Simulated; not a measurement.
## TlPt: equation of state with PBEsol

TlPt:

```
Tl Pt
1.0
     5.60500    0.00000    0.00000
    -2.80250    4.85407    0.00000
     0.00000    0.00000    4.63900
Tl Pt
3 3
Direct
  0.00000 0.50000 0.00000
  0.50000 0.50000 0.00000
  0.50000 0.00000 0.00000
  0.66667 0.33333 0.50000
  0.33333 0.66667 0.50000
  0.00000 0.00000 0.00000
```

```json
{"Program": "unnamed code", "Task": "equation of state", "Functional": "PBEsol", "Potentials or basis": "built-in PAW", "Cutoff": "420 eV", "Density cutoff": "1680 eV", "k mesh": "6 × 6 × 6", "Occupations": "fermi-dirac, width 0.05 eV", "Spin": "no spin polarisation"}
```

```
Equilibrium volume                        : 22.34 Å³/atom (rough: see the caveat)
Bulk modulus at fixed shape and positions : 97 GPa (rough)
```

Energy against volume, from the lowest point:
| volume (Å³/atom) | energy (meV/atom) |
| --- | --- |
| 19.773 | 117.32 |
| 20.194 | 78.14 |
| 20.615 | 48.14 |
| 21.036 | 26.25 |
| 21.456 | 11.47 |
| 21.877 | 2.98 |
| 22.298 | 0.00 |

All runs of the series together: 48 s on 2 threads of Arm Neoverse V1, with other jobs on the host.

Caveat: the minimum lies near or beyond the end of the volumes run; the cell was scaled at fixed shape and fractional positions, which overstates the stiffness of a crystal with free parameters, most of all of layers and chains. Spin-orbit coupling is left out, which matters for the levels of Pt, Tl.
